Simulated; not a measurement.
Program: an electronic-structure code.

Input:

```yaml
crystal:
  lattice:
    - [-4.113373, -4.121167, 0.0]
    - [4.113907, -4.121167, 0.0]
    - [-0.010713, -0.019314, 5.117309]
  atoms:
    - { symbol: Li, position: [0.88231211, 0.31517316, 0.86673863] }
    - { symbol: Li, position: [0.19373027, 0.60293121, 0.15585552] }
    - { symbol: B, position: [0.16666095, 0.54011655, 0.68469809] }
    - { symbol: B, position: [0.77108682, 0.47358859, 0.27702261] }
    - { symbol: H, position: [0.82789827, 0.63823052, 0.16146324] }
    - { symbol: H, position: [0.62813746, 0.39976427, 0.11953556] }
    - { symbol: H, position: [0.14612276, 0.98493659, 0.34667817] }
    - { symbol: H, position: [0.87131532, 0.01464266, 0.57737351] }
    - { symbol: H, position: [0.37491387, 0.52896432, 0.75733801] }
    - { symbol: H, position: [0.04491607, 0.61244653, 0.84312926] }
    - { symbol: H, position: [0.07801887, 0.3783347, 0.58009942] }
    - { symbol: H, position: [0.943813, 0.33526409, 0.26134801] }
    - { symbol: Li, position: [0.32846589, 1.19602177, 0.63859356] }
    - { symbol: Li, position: [0.57579083, -0.20417839, 0.46614682] }
    - { symbol: B, position: [0.74811292, -0.01002374, 0.77271996] }
    - { symbol: B, position: [0.3236416, 1.03822782, 0.21557591] }
    - { symbol: H, position: [0.49243978, 0.05862825, 0.35221837] }
    - { symbol: H, position: [0.26470231, 0.19886066, 0.04310302] }
    - { symbol: H, position: [0.66084008, 0.48912062, 0.48793345] }
    - { symbol: H, position: [0.15690214, 0.71301271, 0.5264996] }
    - { symbol: H, position: [0.90361177, 1.01283051, 0.94436693] }
    - { symbol: H, position: [0.63278985, 0.156011, 0.80909305] }
    - { symbol: H, position: [0.66983731, 0.79414596, 0.77430482] }
    - { symbol: H, position: [0.33747583, 0.85536615, 0.07486004] }
basis:
  ecutwfc: 420.0
kpoints:
  mp_grid: { grid: [2, 2, 2] }
hamiltonian:
  xc: pbesol
scf:
  occupations: { method: fermi_dirac, width: 0.05 }
  lower_state_search: "off"
  max_iter: 83
md:
  timestep: 0.5
  n_steps: 25
  ensemble: NVE
  temperature: 1920.0
  initial_velocities: maxwell_boltzmann
  seed: 379897
  nose_hoover: { tau: 10.0, chain_length: 1 }
```

Command:

```bash
$ dft run input.yaml --threads 1 --pin off --max-ram 3072MiB --backend cpu --events-out ev --progress --plain --runs-dir out
```

Does this input run?

The program refused the input.

```
Error: YAML parse error: error: line 44 column 13: unknown variant `NVE`, expected one of nve, nve_milne, nvt_langevin, nvt_nose_hoover, npt_langevin
  --> <input>:44:13
   |
42 |   timestep: 0.5
43 |   n_steps: 25
44 |   ensemble: NVE
   |             ^ unknown variant `NVE`, expected one of nve, nve_milne, nvt_langevin, nvt_nose_hoover, npt_langevin
45 |   temperature: 1920.0
46 |   initial_velocities: maxwell_boltzmann
```

Time and hardware: the PBEsol dynamics run behind this (24 atoms in its input) lasted 0.02 s of wall time on one thread of Intel Xeon 6975P-C (Granite Rapids). The host was shared, and the program was a development build.
